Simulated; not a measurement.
# SnC2: from a guess to a relaxed structure

Where does this trial cell of SnC2 go when cell and atoms are let free?

Computed with an electronic-structure code (DFT PBE, scalar-relativistic, plane waves, PAW, unless a step's input says otherwise).

## 1. The starting structure

The structure is tetragonal, space group P4/mbm (No. 127). The conventional cell has a = 5.554 Å, b = 5.554 Å, c = 2.201 Å, α = 90.00°, β = 90.00°, γ = 90.00°. Sn (site symmetry 4/m) is surrounded by 4 C at 2.16 Å and 2 Sn at 2.20 Å. C (site symmetry m2m) is surrounded by 3 C at 2.15 to 2.20 Å and 2 Sn at 2.16 Å.

As a file:

```cif
data_structure
_symmetry_space_group_name_H-M 'P 1'
_symmetry_Int_Tables_number 1
_cell_length_a 5.5542
_cell_length_b 5.5542
_cell_length_c 2.2013
_cell_angle_alpha 90.000
_cell_angle_beta 90.000
_cell_angle_gamma 90.000
_cell_volume 67.91
loop_
_atom_site_label
_atom_site_type_symbol
_atom_site_fract_x
_atom_site_fract_y
_atom_site_fract_z
_atom_site_occupancy
Sn1 Sn 0.50000 0.50000 0.00000 1
Sn2 Sn 0.00000 0.00000 0.00000 1
C1 C 0.86318 0.63682 0.00000 1
C2 C 0.13682 0.36318 0.00000 1
C3 C 0.63682 0.13682 0.00000 1
C4 C 0.36318 0.86318 0.00000 1
```

Recipe of the guess: 5-, 6-connected net, elements by coordination (P4/mbm, No. 127). Its size is a rough estimate.

## 2. Probe: one point on a coarse mesh

Input file input.yaml:

```yaml
crystal:
  lattice:
    - [5.55424923, 0.0, 0.0]
    - [0.0, 5.55424923, 0.0]
    - [0.0, 0.0, 2.20130688]
  atoms:
    - { symbol: Sn, position: [0.5, 0.5, 0.0] }
    - { symbol: Sn, position: [0.0, 0.0, 0.0] }
    - { symbol: C, position: [0.86317998, 0.63682002, 0.0] }
    - { symbol: C, position: [0.13682002, 0.36317998, 0.0] }
    - { symbol: C, position: [0.63682002, 0.13682002, 0.0] }
    - { symbol: C, position: [0.36317998, 0.86317998, 0.0] }
basis:
  ecutwfc: 420
kpoints:
  mp_grid: { grid: [4, 4, 8] }
hamiltonian:
  xc: pbe
scf:
  occupations: { method: gaussian, width: 0.1 }
  lower_state_search: "off"
output:
  forces: true
  stress: true
  eigenvalues: true
```

The run is started by

```bash
$ dft run input.yaml --threads 1 --pin off --max-ram 2560MiB --backend cpu --events-out ev --progress --plain --runs-dir out
```

The log of the run, cut to the lines that bear on the results:

```text
[...]
SCF converged after 6 iterations
Free energy (F): -13030.170696 eV
[...]
E sigma→0 (E₀):  -13030.163274 eV
Entropy (-TS):   -0.014843 eV (-2.474 meV/atom)
Fermi energy:    13.247914 eV
[...]
--- Forces (eV/Å), atoms counted from 1 ---
  atom   1  Sn     0.00000000    -0.00000000     0.00000000
  atom   2  Sn     0.00000000     0.00000000     0.00000000
  atom   3  C      2.63216326    -2.63216326     0.00000000
  atom   4  C     -2.63216326     2.63216326     0.00000000
  atom   5  C     -2.63216326    -2.63216326     0.00000000
  atom   6  C      2.63216326     2.63216326     0.00000000
[...]
--- Stress (GPa, compression-positive) ---
       20.621837       0.000000       0.000000
        0.000000      20.621837       0.000000
        0.000000       0.000000     120.602388
  P = ⅓ Tr σ = 53.9487 GPa (539.487 kbar)
--- Band table (eV; the first three rows and the last of 30) ---
  k-point 0: bands = ["-11.7194", "-11.7118", "-9.2438", "-9.0897", "-8.9420", "-8.8733", "-8.3675", "-8.3675", "-8.3633", "-8.3633", "-2.9992", "1.0803", "1.1182", "1.1182", "1.6078", "6.4934", "6.5305", "6.5305", "8.5903", "12.8388", "13.7069", "14.7180", "14.7180", "17.6984", [...]
[...]
```

It took 5.8 s on 1 thread of Arm Neoverse N1, shared host; peak memory 0.33 GiB.

Read-out: pressure 53.9 GPa, largest force 3.72 eV/Å, gap on this mesh none (metal). A guess like this is first relaxed loosely on the coarse mesh.

[end of part 1 of 3]
